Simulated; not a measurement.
**SrAlGeH: a line through an energy map**

How does the energy of SrAlGeH (P3m1, No. 156; 4 atoms in the cell) vary with amplitude of mode 4 (116 cm⁻¹), at equal normal strain along x and y = −2 %?

Computed with an electronic-structure code (DFT PBE, scalar-relativistic, plane waves, PAW, unless a step's input says otherwise).

## Step 1: The starting structure

The structure is trigonal, space group P3m1 (No. 156). The conventional cell has a = 4.268 Å, b = 4.268 Å, c = 4.983 Å, α = 90.00°, β = 90.00°, γ = 120.00°. Sr (site symmetry 3m) has 3 H at 2.52 Å as nearest neighbours. Around Al (site symmetry 3m) lie 1 H at 1.75 Å. Ge (site symmetry 3m) is surrounded by 3 Al at 2.52 Å. H (site symmetry 3m) has 1 Al at 1.75 Å and 3 Sr at 2.52 Å as nearest neighbours.

As a file:

```
Sr Al Ge H
1.0
     4.26823    0.00000    0.00000
    -2.13411    3.69640    0.00000
     0.00000    0.00000    4.98341
Sr Al Ge H
1 1 1 1
Direct
  0.33333 0.66667 0.00196
  0.00000 0.00000 0.45785
  0.66667 0.33333 0.56250
  0.00000 0.00000 0.10688
```

It goes back to a database entry, which need not be the stable form.

It is the result of an earlier relaxation at this level (volume 19.66 Å³/atom; gap on the mesh: 0.68 eV).

## Step 2: Plan of the line

The energy is mapped over a normal mode and a strain (zone-centre modes of the cell shown) (x along [1 0 0], y along [1 2 0], z along [0 0 1] of the conventional cell).

- amplitude of mode 4 (116 cm⁻¹), largest displacement in the unstrained cell: 5 values from −0.303 to 0.303 Å
- equal normal strain along x and y: 5 values from −4 to 4 %

Nothing else is relaxed (the pattern is fixed in fractional coordinates). Energies count from the relaxed high-symmetry cell. Points are written as (first, second).

The modes come from a phonon run on the reference cell, made beforehand.

Displacement patterns for an amplitude of 1 (Å):

| atom | x1 | y1 | z1 |
| --- | --- | --- | --- |
| Sr1 | 0.000 | 0.000 | 0.819 |
| Al2 | 0.000 | 0.000 | 0.039 |
| Ge3 | 0.000 | 0.000 | -1.000 |
| H4 | 0.000 | 0.000 | -0.153 |

## Step 3: The run at (−0.303 Å, −2 %)

Contents of input.yaml:

```yaml
crystal:
  lattice:
    - [4.1828652891, 0.0, 0.0]
    - [-2.0914326445, 3.622467601, 0.0]
    - [0.0, 0.0, 4.9834088441]
  atoms:
    - { symbol: Sr, position: [0.3333333333, 0.6666666667, -0.0478162074] }
    - { symbol: Al, position: [0.0, 0.0, 0.4554872261] }
    - { symbol: Ge, position: [0.6666666667, 0.3333333333, 0.6233055565] }
    - { symbol: H, position: [0.0, 0.0, 0.1161767879] }
basis:
  ecutwfc: 520.0
kpoints:
  mp_grid: { grid: [9, 9, 6] }
hamiltonian:
  xc: pbe
scf:
  occupations: { method: gaussian, width: 0.05 }
output:
  forces: true
  stress: true
  eigenvalues: true
```

Command:

```
$ dft run input.yaml --threads 1 --pin off --max-ram 2048MiB --backend cpu --events-out ev --progress --plain --runs-dir out
```

Log (excerpt; [...] marks lines left out):

```text
Warning: RAYON_NUM_THREADS=1 ignored (pool sized by the plan → 1); use --threads N
[...]
Pseudopotentials: kind: paw
Pseudopotential: Sr, paw, valence charge 10, recommended cutoff 420 eV (normal), Sr.paw
Pseudopotential: Al, paw, valence charge 3, recommended cutoff 420 eV (normal), Al.paw
Pseudopotential: Ge, paw, valence charge 14, recommended cutoff 420 eV (normal), Ge.paw
Pseudopotential: H, paw, valence charge 1, recommended cutoff 420 eV (normal), H.paw
Functional definition: PBE
[...]
Crystal: 4 atoms, lattice volume = 75.510 Å³
Basis set: ecut = 520 eV, 2029 PW (Γ), exchange–correlation on 64×64×80 points (8 copies of the dense FFT grid, shifted against one another)
Bands: 18, of which v1, the nominal top of the filled ones, is band 14 counted from 1 (13 counted from 0)
Symmetry: 6 space group operations
Space group: P3m1 (ITA 156), of the structure as read, at distance tolerance 4.2e-5 Å
k-points: 62 of 486 (time reversal used)
[...]
SCF iter   1: F=—  HF=-8394.212845 eV  |F-HF|=—  |Δ(HF+E_count)|=         —  Δρ=2.45e-3  dr2=5.61e-3  ethr=1.77e-3  ⟨swp⟩=7.6  Hψ=6987  notcnv=0
[...]
SCF iter   7: F=-8394.212816 eV  HF=-8394.212816 eV  |F-HF|=2.63e-8  |Δ(HF+E_count)|=   2.33e-8  Δρ=6.17e-6  dr2=4.57e-8  ethr=3.57e-10  ⟨swp⟩=7.0  Hψ=5760  notcnv=0
[...]
SCF converged after 7 iterations
Free energy (F): -8394.212816 eV
[...]
E sigma→0 (E₀):  -8394.212816 eV
Fermi energy:    8.073250 eV
[...]
--- Forces (eV/Å), atoms counted from 1 ---
  atom   1  Sr    -0.00000000    -0.00000000     1.26499133
  atom   2  Al     0.00000000    -0.00000000     0.24023576
  atom   3  Ge     0.00000000     0.00000000    -1.53767630
  atom   4  H     -0.00000000     0.00000000     0.03244981
[...]
--- Stress (GPa, compression-positive) ---
        5.407980      -0.000000      -0.000000
       -0.000000       5.407980       0.000000
       -0.000000       0.000000       3.657651
  P = ⅓ Tr σ = 4.8245 GPa (48.245 kbar)
--- Band table (eV; the first three rows and the last of 62) ---
  k-point 0: bands = ["-27.0812", "-15.6487", "-15.6487", "-15.6120", "-15.6120", "-15.6065", "-9.2871", "-9.0630", "-9.0630", "-1.9130", "3.1405", "5.6806", "7.3068", "7.3068", "9.9444", "11.1623", "11.1623", "12.3460"]
[...]
```

It took 14 s on 1 thread of Arm Neoverse V1, shared host; peak memory 0.38 GiB.

Energy on the map's scale: 398 meV.

## Step 4: Grid point (−0.151 Å, −2 %)

Contents of input.yaml:

```yaml
crystal:
  lattice:
    - [4.1828652891, 0.0, 0.0]
    - [-2.0914326445, 3.622467601, 0.0]
    - [0.0, 0.0, 4.9834088441]
  atoms:
    - { symbol: Sr, position: [0.3333333333, 0.6666666667, -0.0229265471] }
    - { symbol: Al, position: [0.0, 0.0, 0.4566683464] }
    - { symbol: Ge, position: [0.6666666667, 0.3333333333, 0.5929046793] }
    - { symbol: H, position: [0.0, 0.0, 0.111529203] }
basis:
  ecutwfc: 520.0
kpoints:
  mp_grid: { grid: [9, 9, 6] }
hamiltonian:
  xc: pbe
scf:
  occupations: { method: gaussian, width: 0.05 }
output:
  forces: true
  stress: true
  eigenvalues: true
```

Command:

```
$ dft run input.yaml --threads 1 --pin off --max-ram 2048MiB --backend cpu --events-out ev --progress --plain --runs-dir out
```

Log (excerpt; [...] marks lines left out):

```text
Warning: RAYON_NUM_THREADS=1 ignored (pool sized by the plan → 1); use --threads N
[...]
[... 6 set-up lines as earlier in the session ...]
[...]
Crystal: 4 atoms, lattice volume = 75.510 Å³
Basis set: ecut = 520 eV, 2029 PW (Γ), exchange–correlation on 64×64×80 points (8 copies of the dense FFT grid, shifted against one another)
Bands: 18, of which v1, the nominal top of the filled ones, is band 14 counted from 1 (13 counted from 0)
[... 2 set-up lines as earlier in the session ...]
[...]
SCF iter   7: F=-8394.492079 eV  HF=-8394.492079 eV  |F-HF|=3.43e-8  |Δ(HF+E_count)|=   8.74e-8  Δρ=5.70e-6  dr2=4.55e-8  ethr=3.57e-10  ⟨swp⟩=7.0  Hψ=5789  notcnv=0
[...]
SCF converged after 7 iterations
Free energy (F): -8394.492079 eV
[...]
E sigma→0 (E₀):  -8394.492079 eV
Fermi energy:    8.143778 eV
[...]
--- Forces (eV/Å), atoms counted from 1 ---
  atom   1  Sr    -0.00000000    -0.00000000     0.61936480
  atom   2  Al     0.00000000    -0.00000000     0.01921428
  atom   3  Ge     0.00000000     0.00000000    -0.65657264
  atom   4  H     -0.00000000     0.00000000     0.01796958
[...]
--- Stress (GPa, compression-positive) ---
        3.937113      -0.000000      -0.000000
        0.000000       3.937113       0.000000
       -0.000000       0.000000       2.048817
  P = ⅓ Tr σ = 3.3077 GPa (33.077 kbar)
--- Band table (eV; the first three rows and the last of 62) ---
  k-point 0: bands = ["-27.1638", "-15.6015", "-15.6015", "-15.5629", "-15.5629", "-15.5583", "-9.3217", "-9.1200", "-9.1200", "-2.0007", "3.1600", "6.0304", "7.4071", "7.4071", "9.7362", "11.2649", "11.2649", "12.3879"]
[...]
```

Wall time 13 s (1 thread of Arm Neoverse V1, shared host); peak memory 0.38 GiB.

Energy on the map's scale: 119 meV.

## Step 5: The run at (0.000 Å, −2 %)

Contents of input.yaml:

```yaml
crystal:
  lattice:
    - [4.1828652891, 0.0, 0.0]
    - [-2.0914326445, 3.622467601, 0.0]
    - [0.0, 0.0, 4.9834088441]
  atoms:
    - { symbol: Sr, position: [0.3333333333, 0.6666666667, 0.0019631131] }
    - { symbol: Al, position: [0.0, 0.0, 0.4578494666] }
    - { symbol: Ge, position: [0.6666666667, 0.3333333333, 0.5625038022] }
    - { symbol: H, position: [0.0, 0.0, 0.1068816181] }
basis:
  ecutwfc: 520.0
kpoints:
  mp_grid: { grid: [9, 9, 6] }
hamiltonian:
  xc: pbe
scf:
  occupations: { method: gaussian, width: 0.05 }
output:
  forces: true
  stress: true
  eigenvalues: true
```

Command:

```
$ dft run input.yaml --threads 1 --pin off --max-ram 2048MiB --backend cpu --events-out ev --progress --plain --runs-dir out
```

Log (excerpt; [...] marks lines left out):

```text
Warning: RAYON_NUM_THREADS=1 ignored (pool sized by the plan → 1); use --threads N
[...]
[... 6 set-up lines as earlier in the session ...]
[...]
Crystal: 4 atoms, lattice volume = 75.510 Å³
Basis set: ecut = 520 eV, 2029 PW (Γ), exchange–correlation on 64×64×80 points (8 copies of the dense FFT grid, shifted against one another)
Bands: 18, of which v1, the nominal top of the filled ones, is band 14 counted from 1 (13 counted from 0)
[... 2 set-up lines as earlier in the session ...]
[...]
SCF iter   7: F=-8394.576272 eV  HF=-8394.576272 eV  |F-HF|=2.09e-8  |Δ(HF+E_count)|=   3.72e-8  Δρ=5.07e-6  dr2=2.83e-8  ethr=3.57e-10  ⟨swp⟩=7.0  Hψ=5831  notcnv=0
[...]
SCF converged after 7 iterations
Free energy (F): -8394.576272 eV
[...]
E sigma→0 (E₀):  -8394.576272 eV
Fermi energy:    8.194411 eV
[...]
--- Forces (eV/Å), atoms counted from 1 ---
  atom   1  Sr     0.00000000     0.00000000     0.00989488
  atom   2  Al     0.00000000    -0.00000000    -0.03680152
  atom   3  Ge    -0.00000000     0.00000000     0.02841639
  atom   4  H     -0.00000000     0.00000000    -0.00151708
[...]
--- Stress (GPa, compression-positive) ---
        3.686396      -0.000000      -0.000000
       -0.000000       3.686396       0.000000
       -0.000000       0.000000       0.852297
  P = ⅓ Tr σ = 2.7417 GPa (27.417 kbar)
--- Band table (eV; the first three rows and the last of 62) ---
  k-point 0: bands = ["-27.2021", "-15.6064", "-15.6064", "-15.5635", "-15.5635", "-15.5619", "-9.3293", "-9.1484", "-9.1484", "-2.0858", "3.1690", "6.3361", "7.4014", "7.4014", "9.5052", "11.2056", "11.2056", "12.4186"]
[...]
```

It took 13 s on 1 thread of Arm Neoverse V1, shared host; peak memory 0.38 GiB.

That is 34 meV from the zero.

## Step 6: The run at (0.151 Å, −2 %)

Contents of input.yaml:

```yaml
crystal:
  lattice:
    - [4.1828652891, 0.0, 0.0]
    - [-2.0914326445, 3.622467601, 0.0]
    - [0.0, 0.0, 4.9834088441]
  atoms:
    - { symbol: Sr, position: [0.3333333333, 0.6666666667, 0.0268527733] }
    - { symbol: Al, position: [0.0, 0.0, 0.4590305868] }
    - { symbol: Ge, position: [0.6666666667, 0.3333333333, 0.5321029251] }
    - { symbol: H, position: [0.0, 0.0, 0.1022340332] }
basis:
  ecutwfc: 520.0
kpoints:
  mp_grid: { grid: [9, 9, 6] }
hamiltonian:
  xc: pbe
scf:
  occupations: { method: gaussian, width: 0.05 }
output:
  forces: true
  stress: true
  eigenvalues: true
```

Command:

```
$ dft run input.yaml --threads 1 --pin off --max-ram 2048MiB --backend cpu --events-out ev --progress --plain --runs-dir out
```

Log (excerpt; [...] marks lines left out):

```text
Warning: RAYON_NUM_THREADS=1 ignored (pool sized by the plan → 1); use --threads N
[...]
[... 6 set-up lines as earlier in the session ...]
[...]
Crystal: 4 atoms, lattice volume = 75.510 Å³
Basis set: ecut = 520 eV, 2029 PW (Γ), exchange–correlation on 64×64×80 points (8 copies of the dense FFT grid, shifted against one another)
Bands: 18, of which v1, the nominal top of the filled ones, is band 14 counted from 1 (13 counted from 0)
[... 2 set-up lines as earlier in the session ...]
[...]
SCF iter   7: F=-8394.492397 eV  HF=-8394.492397 eV  |F-HF|=1.13e-8  |Δ(HF+E_count)|=   1.95e-8  Δρ=4.57e-6  dr2=2.19e-8  ethr=3.57e-10  ⟨swp⟩=7.0  Hψ=5881  notcnv=0
[...]
SCF converged after 7 iterations
Free energy (F): -8394.492397 eV
[...]
E sigma→0 (E₀):  -8394.492397 eV
Fermi energy:    8.207943 eV
[...]
--- Forces (eV/Å), atoms counted from 1 ---
  atom   1  Sr     0.00000000     0.00000000    -0.61831747
  atom   2  Al    -0.00000000    -0.00000000     0.05141075
  atom   3  Ge    -0.00000000     0.00000000     0.56652667
  atom   4  H     -0.00000000     0.00000000     0.00039695
[...]
--- Stress (GPa, compression-positive) ---
        4.384781       0.000000      -0.000000
       -0.000000       4.384781       0.000000
       -0.000000       0.000000       0.595529
  P = ⅓ Tr σ = 3.1217 GPa (31.217 kbar)
--- Band table (eV; the first three rows and the last of 62) ---
  k-point 0: bands = ["-27.1960", "-15.6484", "-15.6484", "-15.6023", "-15.6008", "-15.6008", "-9.3213", "-9.1430", "-9.1430", "-2.1688", "3.1871", "6.5633", "7.2948", "7.2948", "9.3240", "10.9875", "10.9875", "12.4733"]
[...]
```

It took 12 s on 1 thread of Arm Neoverse V1, shared host; peak memory 0.38 GiB.

That is 118 meV from the zero.

## Step 7: Point (0.303 Å, −2 %)

Contents of input.yaml:

```yaml
crystal:
  lattice:
    - [4.1828652891, 0.0, 0.0]
    - [-2.0914326445, 3.622467601, 0.0]
    - [0.0, 0.0, 4.9834088441]
  atoms:
    - { symbol: Sr, position: [0.3333333333, 0.6666666667, 0.0517424336] }
    - { symbol: Al, position: [0.0, 0.0, 0.4602117071] }
    - { symbol: Ge, position: [0.6666666667, 0.3333333333, 0.5017020479] }
    - { symbol: H, position: [0.0, 0.0, 0.0975864483] }
basis:
  ecutwfc: 520.0
kpoints:
  mp_grid: { grid: [9, 9, 6] }
hamiltonian:
  xc: pbe
scf:
  occupations: { method: gaussian, width: 0.05 }
output:
  forces: true
  stress: true
  eigenvalues: true
```

Command:

```
$ dft run input.yaml --threads 1 --pin off --max-ram 2048MiB --backend cpu --events-out ev --progress --plain --runs-dir out
```

Log (excerpt; [...] marks lines left out):

```text
Warning: RAYON_NUM_THREADS=1 ignored (pool sized by the plan → 1); use --threads N
[...]
[... 6 set-up lines as earlier in the session ...]
[...]
Crystal: 4 atoms, lattice volume = 75.510 Å³
Basis set: ecut = 520 eV, 2029 PW (Γ), exchange–correlation on 64×64×80 points (8 copies of the dense FFT grid, shifted against one another)
Bands: 18, of which v1, the nominal top of the filled ones, is band 14 counted from 1 (13 counted from 0)
[... 2 set-up lines as earlier in the session ...]
[...]
SCF iter   7: F=-8394.253393 eV  HF=-8394.253393 eV  |F-HF|=1.51e-9  |Δ(HF+E_count)|=   3.36e-8  Δρ=3.51e-6  dr2=1.05e-8  ethr=3.57e-10  ⟨swp⟩=6.9  Hψ=5857  notcnv=0
[...]
SCF converged after 7 iterations
Free energy (F): -8394.253393 eV
[...]
E sigma→0 (E₀):  -8394.253393 eV
Fermi energy:    8.134476 eV
[...]
--- Forces (eV/Å), atoms counted from 1 ---
  atom   1  Sr     0.00000000     0.00000000    -1.31497688
  atom   2  Al    -0.00000000    -0.00000000     0.27235981
  atom   3  Ge    -0.00000000     0.00000000     1.01843848
  atom   4  H     -0.00000000     0.00000000     0.02418759
[...]
--- Stress (GPa, compression-positive) ---
        5.897950      -0.000000      -0.000000
       -0.000000       5.897950      -0.000000
       -0.000000      -0.000000       1.385040
  P = ⅓ Tr σ = 4.3936 GPa (43.936 kbar)
--- Band table (eV; the first three rows and the last of 62) ---
  k-point 0: bands = ["-27.1550", "-15.7169", "-15.7169", "-15.6704", "-15.6667", "-15.6667", "-9.3097", "-9.1116", "-9.1116", "-2.2463", "3.2228", "6.6717", "7.1008", "7.1008", "9.2463", "10.7096", "10.7096", "12.4204"]
[...]
```

Wall time 13 s (1 thread of Arm Neoverse V1, shared host); peak memory 0.38 GiB.

On the map this point reads 357 meV.

## Step 8: What came out

```
amplitude of mode 4 (116 cm⁻¹), largest displacement in the unstrained cell (Å)  step  energy (meV)  slope (meV per Å)  pressure (GPa)  band gap on the k-mesh (eV)  largest force on an atom (eV/Å)
                                                                         −0.303     3           398              −2578            4.83                         0.66                             1.54
                                                                         −0.151     4           119              −1162            3.31                         0.56                             0.66
                                                                          0.000     5            34                 22            2.74                         0.77                             0.04
                                                                          0.151     6           118               1071            3.12                         1.05                             0.62
                                                                          0.303     7           357               2088            4.39                         0.87                             1.31
```

Energies count from the relaxed high-symmetry cell. Slopes come from the forces and the stress, not from differences of energies.

The lowest point of the line is at 0.000 Å, 34 meV from the zero. A fit to energies and slopes at the lowest point and its two neighbours puts the minimum at −0.0030 Å, with a curvature of about 7300 meV per Å². The highest point, at −0.303 Å, lies 363 meV above the lowest. This is one cut through a surface in two coordinates; the map's lowest point lies off it.
